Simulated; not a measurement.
# SiH₃Br (singlet): PBE, r2SCAN, PBE0, B3LYP, wB97M-V, B2PLYP over vertical spin and charge gaps and displaced geometries, cc-pVDZ, part 2 of 3

Gaussian basis; cc-pVDZ, all electrons in the functionals, frozen cores in the correlation of double hybrids and RPA. The steps go on from the part before.

## Step 13: PBE0, charge 0, triplet

The input, in.yaml:

```yaml
crystal:
  periodic: [false, false, false]
  atoms:
    - {symbol: Si, position_ang: [-1.584866, -0.010911, 0.003926]}
    - {symbol: Br, position_ang: [0.634735, 0.004370, -0.001572]}
    - {symbol: H, position_ang: [-2.062066, 1.390643, 0.006932]}
    - {symbol: H, position_ang: [-2.044541, -0.718097, 1.220754]}
    - {symbol: H, position_ang: [-2.050590, -0.714937, -1.212434]}
basis:
  gaussian: {orbitals: cc-pVDZ}
magnetization: {spin_polarized: true, initial_magnetization: 2}
hamiltonian: {xc: {name: PBE0}}
output: {orbitals: {seedname: orbitals}}
```

Run with:

```sh
$ dft run in.yaml --threads 1 --pin off --events-out ev --progress --plain --max-ram 2393MiB
```

The log of the run, cut to the lines that bear on the results:

```text
Functional definition: PBE0
  name "PBE0"
  cite "Adamo & Barone, J. Chem. Phys. 110, 6158 (1999) doi:10.1063/1.478522"
  cite "Perdew, Burke & Ernzerhof, Phys. Rev. Lett. 77, 3865 (1996) doi:10.1103/PhysRevLett.77.3865"
  parent pbe
[...]
626 factors; integrals over basis functions are off by at most 1.0e-3 eV
[...]
mean field -77954.93932852 eV, -2864.7911805674 hartree, gradient 2.1e-6 eV, S^2 2.003895; 3 other end points of the search recorded, 0 dependent functions left out
reference -77954.93935122 eV, -2864.7911814016 hartree; 27, 25 occupied and 33, 35 virtual orbitals, 626 factors
Total energy: -77954.93935122 eV, -2864.7911814016 hartree
```

It took 16 s on 1 thread of Arm Neoverse V1, shared host.

From the report: ⟨S²⟩ of the determinant 2.004 (pure triplet: 2.00).

From charge 0, singlet: +148.6 kcal/mol.

## Step 14: PBE0, charge 1, doublet

in.yaml: that of step 13 with these lines changed.

```diff
@@ -10,3 +10,4 @@
   gaussian: {orbitals: cc-pVDZ}
-magnetization: {spin_polarized: true, initial_magnetization: 2}
+total_charge: 1
+magnetization: {spin_polarized: true, initial_magnetization: 1}
 hamiltonian: {xc: {name: PBE0}}
```

The command is unchanged.

The log of the run, cut to the lines that bear on the results:

```text
Functional definition: PBE0
  name "PBE0"
  cite "Adamo & Barone, J. Chem. Phys. 110, 6158 (1999) doi:10.1063/1.478522"
  cite "Perdew, Burke & Ernzerhof, Phys. Rev. Lett. 77, 3865 (1996) doi:10.1103/PhysRevLett.77.3865"
  parent pbe
[...]
626 factors; integrals over basis functions are off by at most 1.0e-3 eV
[...]
mean field -77950.54419155 eV, -2864.6296622628 hartree, gradient 1.9e-6 eV, S^2 0.754904; 3 other end points of the search recorded, 0 dependent functions left out
reference -77950.54421327 eV, -2864.6296630612 hartree; 26, 25 occupied and 34, 35 virtual orbitals, 626 factors
Total energy: -77950.54421327 eV, -2864.6296630612 hartree
```

Wall time 16 s (1 thread of Arm Neoverse V1, shared host).

From the report: ⟨S²⟩ of the determinant 0.755 (pure doublet: 0.75).

From charge 0, singlet: +250.0 kcal/mol.

## Step 15: PBE0, displaced geometry v1

The input, in.yaml:

```yaml
crystal:
  periodic: [false, false, false]
  atoms:
    - {symbol: Si, position_ang: [-1.583299, 0.000526, 0.013344]}
    - {symbol: Br, position_ang: [0.635469, -0.000336, -0.003307]}
    - {symbol: H, position_ang: [-2.013368, 1.445247, -0.037416]}
    - {symbol: H, position_ang: [-2.098620, -0.726307, 1.206208]}
    - {symbol: H, position_ang: [-2.147054, -0.706968, -1.278469]}
basis:
  gaussian: {orbitals: cc-pVDZ}
hamiltonian: {xc: {name: PBE0}}
output: {orbitals: {seedname: orbitals}}
```

Same command.

The log of the run, cut to the lines that bear on the results:

```text
Functional definition: PBE0
  name "PBE0"
  cite "Adamo & Barone, J. Chem. Phys. 110, 6158 (1999) doi:10.1063/1.478522"
  cite "Perdew, Burke & Ernzerhof, Phys. Rev. Lett. 77, 3865 (1996) doi:10.1103/PhysRevLett.77.3865"
  parent pbe
[...]
626 factors; integrals over basis functions are off by at most 1.1e-3 eV
[...]
mean field -77961.31900219 eV, -2865.0256292506 hartree, gradient 2.1e-5 eV, S^2 0.000000; 0 other end points of the search recorded, 0 dependent functions left out
reference -77961.31902376 eV, -2865.0256300433 hartree; 26, 26 occupied and 34, 34 virtual orbitals, 626 factors
Total energy: -77961.31902376 eV, -2865.0256300433 hartree
```

Wall time 1.7 s (1 thread of Arm Neoverse V1, shared host).

From charge 0, singlet: +1.5 kcal/mol.

## Step 16: PBE0, displaced geometry v2

The input, in.yaml:

```yaml
crystal:
  periodic: [false, false, false]
  atoms:
    - {symbol: Si, position_ang: [-1.464364, -0.015106, -0.003909]}
    - {symbol: Br, position_ang: [0.590362, 0.008549, 0.002187]}
    - {symbol: H, position_ang: [-2.029818, 1.362398, 0.002511]}
    - {symbol: H, position_ang: [-1.929185, -0.801611, 1.234547]}
    - {symbol: H, position_ang: [-2.038292, -0.817585, -1.301524]}
basis:
  gaussian: {orbitals: cc-pVDZ}
hamiltonian: {xc: {name: PBE0}}
output: {forces: true, orbitals: {seedname: orbitals}}
```

The command is unchanged.

The log of the run, cut to the lines that bear on the results:

```text
Functional definition: PBE0
  name "PBE0"
  cite "Adamo & Barone, J. Chem. Phys. 110, 6158 (1999) doi:10.1063/1.478522"
  cite "Perdew, Burke & Ernzerhof, Phys. Rev. Lett. 77, 3865 (1996) doi:10.1103/PhysRevLett.77.3865"
  parent pbe
[...]
626 factors; integrals over basis functions are off by at most 9.9e-4 eV
[...]
Atom 1 at     0.590362     0.008549     0.002187 Å, force     4.004032     0.123616    -0.077802 eV/Å
Atom 2 at    -2.029818     1.362398     0.002511 Å, force    -0.018286     0.097705     0.008597 eV/Å
Atom 3 at    -1.929185    -0.801611     1.234547 Å, force     0.106002     0.441215    -0.534392 eV/Å
Atom 4 at    -2.038292    -0.817585    -1.301524 Å, force     0.657216     0.932017     1.360653 eV/Å
Dipole moment:    -0.079854     0.043668     0.018466 e Å
```

It took 2.2 s on 1 thread of Arm Neoverse V1, shared host.

From charge 0, singlet: +11.0 kcal/mol.

## Step 17: B3LYP, charge 0, singlet

The input, in.yaml:

```yaml
crystal:
  periodic: [false, false, false]
  atoms:
    - {symbol: Si, position_ang: [-1.584866, -0.010911, 0.003926]}
    - {symbol: Br, position_ang: [0.634735, 0.004370, -0.001572]}
    - {symbol: H, position_ang: [-2.062066, 1.390643, 0.006932]}
    - {symbol: H, position_ang: [-2.044541, -0.718097, 1.220754]}
    - {symbol: H, position_ang: [-2.050590, -0.714937, -1.212434]}
basis:
  gaussian: {orbitals: cc-pVDZ}
hamiltonian: {xc: {name: B3LYP}}
```

Same command.

The log of the run, cut to the lines that bear on the results:

```text
Functional definition: B3LYP
  name "B3LYP"
  cite "Stephens, Devlin, Chabalowski & Frisch, J. Phys. Chem. 98, 11623 (1994) doi:10.1021/j100096a001"
  cite "Becke, Phys. Rev. A 38, 3098 (1988) doi:10.1103/PhysRevA.38.3098"
  cite "Lee, Yang & Parr, Phys. Rev. B 37, 785 (1988) doi:10.1103/PhysRevB.37.785"
  cite "Vosko, Wilk & Nusair, Can. J. Phys. 58, 1200 (1980) doi:10.1139/p80-159"
[...]
626 factors; integrals over basis functions are off by at most 1.0e-3 eV
[...]
mean field -77974.26603520 eV, -2865.5014239379 hartree, gradient 2.2e-5 eV, S^2 0.000000; 0 other end points of the search recorded, 0 dependent functions left out
reference -77974.26624568 eV, -2865.5014316729 hartree; 26, 26 occupied and 34, 34 virtual orbitals, 626 factors
Total energy: -77974.26624568 eV, -2865.5014316729 hartree
```

Wall time 1.7 s (1 thread of Arm Neoverse V1, shared host).

## Step 18: B3LYP, charge 0, triplet

in.yaml: that of step 17 with these lines changed.

```diff
@@ -10,2 +10,3 @@
   gaussian: {orbitals: cc-pVDZ}
+magnetization: {spin_polarized: true, initial_magnetization: 2}
 hamiltonian: {xc: {name: B3LYP}}
```

Same command.

The log of the run, cut to the lines that bear on the results:

```text
Functional definition: B3LYP
  name "B3LYP"
  cite "Stephens, Devlin, Chabalowski & Frisch, J. Phys. Chem. 98, 11623 (1994) doi:10.1021/j100096a001"
  cite "Becke, Phys. Rev. A 38, 3098 (1988) doi:10.1103/PhysRevA.38.3098"
  cite "Lee, Yang & Parr, Phys. Rev. B 37, 785 (1988) doi:10.1103/PhysRevB.37.785"
  cite "Vosko, Wilk & Nusair, Can. J. Phys. 58, 1200 (1980) doi:10.1139/p80-159"
[...]
626 factors; integrals over basis functions are off by at most 1.0e-3 eV
[...]
mean field -77967.81042744 eV, -2865.2641847285 hartree, gradient 1.5e-6 eV, S^2 2.003061; 7 other end points of the search recorded, 0 dependent functions left out
reference -77967.81063889 eV, -2865.2641924991 hartree; 27, 25 occupied and 33, 35 virtual orbitals, 626 factors
Total energy: -77967.81063889 eV, -2865.2641924991 hartree
```

It took 19 s on 1 thread of Arm Neoverse V1, shared host.

From the report: ⟨S²⟩ of the determinant 2.003 (pure triplet: 2.00).

From charge 0, singlet: +148.9 kcal/mol.

## Step 19: B3LYP, charge 1, doublet

in.yaml: that of step 18 with these lines changed.

```diff
@@ -10,3 +10,4 @@
   gaussian: {orbitals: cc-pVDZ}
-magnetization: {spin_polarized: true, initial_magnetization: 2}
+total_charge: 1
+magnetization: {spin_polarized: true, initial_magnetization: 1}
 hamiltonian: {xc: {name: B3LYP}}
```

Same command.

The log of the run, cut to the lines that bear on the results:

```text
Functional definition: B3LYP
  name "B3LYP"
  cite "Stephens, Devlin, Chabalowski & Frisch, J. Phys. Chem. 98, 11623 (1994) doi:10.1021/j100096a001"
  cite "Becke, Phys. Rev. A 38, 3098 (1988) doi:10.1103/PhysRevA.38.3098"
  cite "Lee, Yang & Parr, Phys. Rev. B 37, 785 (1988) doi:10.1103/PhysRevB.37.785"
  cite "Vosko, Wilk & Nusair, Can. J. Phys. 58, 1200 (1980) doi:10.1139/p80-159"
[...]
626 factors; integrals over basis functions are off by at most 1.0e-3 eV
[...]
mean field -77963.46839789 eV, -2865.1046180854 hartree, gradient 2.5e-6 eV, S^2 0.754110; 6 other end points of the search recorded, 0 dependent functions left out
reference -77963.46860553 eV, -2865.1046257161 hartree; 26, 25 occupied and 34, 35 virtual orbitals, 626 factors
Total energy: -77963.46860553 eV, -2865.1046257161 hartree
```

Run time: 22 s. Hardware: 1 thread of Arm Neoverse V1, shared host.

From the report: ⟨S²⟩ of the determinant 0.754 (pure doublet: 0.75).

From charge 0, singlet: +249.0 kcal/mol.

## Step 20: B3LYP, displaced geometry v1

The input, in.yaml:

```yaml
crystal:
  periodic: [false, false, false]
  atoms:
    - {symbol: Si, position_ang: [-1.583299, 0.000526, 0.013344]}
    - {symbol: Br, position_ang: [0.635469, -0.000336, -0.003307]}
    - {symbol: H, position_ang: [-2.013368, 1.445247, -0.037416]}
    - {symbol: H, position_ang: [-2.098620, -0.726307, 1.206208]}
    - {symbol: H, position_ang: [-2.147054, -0.706968, -1.278469]}
basis:
  gaussian: {orbitals: cc-pVDZ}
hamiltonian: {xc: {name: B3LYP}}
```

Same command.

The log of the run, cut to the lines that bear on the results:

```text
Functional definition: B3LYP
  name "B3LYP"
  cite "Stephens, Devlin, Chabalowski & Frisch, J. Phys. Chem. 98, 11623 (1994) doi:10.1021/j100096a001"
  cite "Becke, Phys. Rev. A 38, 3098 (1988) doi:10.1103/PhysRevA.38.3098"
  cite "Lee, Yang & Parr, Phys. Rev. B 37, 785 (1988) doi:10.1103/PhysRevB.37.785"
  cite "Vosko, Wilk & Nusair, Can. J. Phys. 58, 1200 (1980) doi:10.1139/p80-159"
[...]
626 factors; integrals over basis functions are off by at most 1.1e-3 eV
[...]
mean field -77974.19664631 eV, -2865.4988739432 hartree, gradient 2.9e-5 eV, S^2 0.000000; 0 other end points of the search recorded, 0 dependent functions left out
reference -77974.19685870 eV, -2865.4988817482 hartree; 26, 26 occupied and 34, 34 virtual orbitals, 626 factors
Total energy: -77974.19685870 eV, -2865.4988817482 hartree
```

Run time: 1.7 s. Hardware: 1 thread of Arm Neoverse V1, shared host.

From charge 0, singlet: +1.6 kcal/mol.

## Step 21: B3LYP, displaced geometry v2

The input, in.yaml:

```yaml
crystal:
  periodic: [false, false, false]
  atoms:
    - {symbol: Si, position_ang: [-1.464364, -0.015106, -0.003909]}
    - {symbol: Br, position_ang: [0.590362, 0.008549, 0.002187]}
    - {symbol: H, position_ang: [-2.029818, 1.362398, 0.002511]}
    - {symbol: H, position_ang: [-1.929185, -0.801611, 1.234547]}
    - {symbol: H, position_ang: [-2.038292, -0.817585, -1.301524]}
basis:
  gaussian: {orbitals: cc-pVDZ}
hamiltonian: {xc: {name: B3LYP}}
```

Launched as before.

The log of the run, cut to the lines that bear on the results:

```text
Functional definition: B3LYP
  name "B3LYP"
  cite "Stephens, Devlin, Chabalowski & Frisch, J. Phys. Chem. 98, 11623 (1994) doi:10.1021/j100096a001"
  cite "Becke, Phys. Rev. A 38, 3098 (1988) doi:10.1103/PhysRevA.38.3098"
  cite "Lee, Yang & Parr, Phys. Rev. B 37, 785 (1988) doi:10.1103/PhysRevB.37.785"
  cite "Vosko, Wilk & Nusair, Can. J. Phys. 58, 1200 (1980) doi:10.1139/p80-159"
[...]
626 factors; integrals over basis functions are off by at most 9.9e-4 eV
[...]
mean field -77973.74073946 eV, -2865.4821196755 hartree, gradient 3.8e-5 eV, S^2 0.000000; 0 other end points of the search recorded, 0 dependent functions left out
reference -77973.74095460 eV, -2865.4821275818 hartree; 26, 26 occupied and 34, 34 virtual orbitals, 626 factors
Total energy: -77973.74095460 eV, -2865.4821275818 hartree
```

Wall time 1.7 s (1 thread of Arm Neoverse V1, shared host).

From charge 0, singlet: +12.1 kcal/mol.

## Step 22: wB97M-V, charge 0, singlet

The input, in.yaml:

```yaml
crystal:
  periodic: [false, false, false]
  atoms:
    - {symbol: Si, position_ang: [-1.584866, -0.010911, 0.003926]}
    - {symbol: Br, position_ang: [0.634735, 0.004370, -0.001572]}
    - {symbol: H, position_ang: [-2.062066, 1.390643, 0.006932]}
    - {symbol: H, position_ang: [-2.044541, -0.718097, 1.220754]}
    - {symbol: H, position_ang: [-2.050590, -0.714937, -1.212434]}
basis:
  gaussian: {orbitals: cc-pVDZ}
hamiltonian: {xc: {name: wB97M-V}}
output: {forces: true, orbitals: {seedname: orbitals}}
```

The command is unchanged.

The log of the run, cut to the lines that bear on the results:

```text
Functional definition: wB97M-V
  name "wB97M-V"
  cite "Mardirossian & Head-Gordon, J. Chem. Phys. 144, 214110 (2016) doi:10.1063/1.4952647"
  cite "Becke, J. Chem. Phys. 107, 8554 (1997) doi:10.1063/1.475007"
  cite "Vydrov & Van Voorhis, J. Chem. Phys. 133, 244103 (2010) doi:10.1063/1.3521275"
  # Of w^i u^j: cxij and so on, Table III.
[...]
  gx(w, u) = 1 - cx + cx01*u + cx10*w
[...]
Atom 1 at     0.634735     0.004370    -0.001572 Å, force     0.322596     0.002255    -0.000799 eV/Å
Atom 2 at    -2.062066     1.390643     0.006932 Å, force    -0.023931     0.080120     0.000164 eV/Å
Atom 3 at    -2.044541    -0.718097     1.220754 Å, force    -0.023012    -0.040437     0.069574 eV/Å
Atom 4 at    -2.050590    -0.714937    -1.212434 Å, force    -0.023358    -0.040256    -0.069563 eV/Å
Dipole moment:    -0.297872    -0.002049     0.000738 e Å
```

It took 8 s on 1 thread of Arm Neoverse V1, shared host.

## Step 23: wB97M-V, charge 0, triplet

in.yaml: that of step 22 with these lines changed.

```diff
@@ -10,3 +10,4 @@
   gaussian: {orbitals: cc-pVDZ}
+magnetization: {spin_polarized: true, initial_magnetization: 2}
 hamiltonian: {xc: {name: wB97M-V}}
-output: {forces: true, orbitals: {seedname: orbitals}}
+output: {orbitals: {seedname: orbitals}}
```

Launched as before.

The log of the run, cut to the lines that bear on the results:

```text
Functional definition: wB97M-V
  name "wB97M-V"
  cite "Mardirossian & Head-Gordon, J. Chem. Phys. 144, 214110 (2016) doi:10.1063/1.4952647"
  cite "Becke, J. Chem. Phys. 107, 8554 (1997) doi:10.1063/1.475007"
  cite "Vydrov & Van Voorhis, J. Chem. Phys. 133, 244103 (2010) doi:10.1063/1.3521275"
  # Of w^i u^j: cxij and so on, Table III.
[...]
  gx(w, u) = 1 - cx + cx01*u + cx10*w
[...]
626 factors; integrals over basis functions are off by at most 1.0e-3 eV
173 factors; integrals over basis functions are off by at most 7.0e-6 eV
[...]
mean field -77961.35843127 eV, -2865.0270782426 hartree, gradient 4.6e-6 eV, S^2 2.004150; 9 other end points of the search recorded, 0 dependent functions left out
reference -77961.35846577 eV, -2865.0270795104 hartree; 27, 25 occupied and 33, 35 virtual orbitals, 626 factors
Total energy: -77961.35846577 eV, -2865.0270795104 hartree
```

Run time: 1.9 min. Hardware: 1 thread of Arm Neoverse V1, shared host; peak memory 0.3 GiB.

From the report: ⟨S²⟩ of the determinant 2.004 (pure triplet: 2.00).

From charge 0, singlet: +155.0 kcal/mol.

(Part 2 of 3 ends here.)
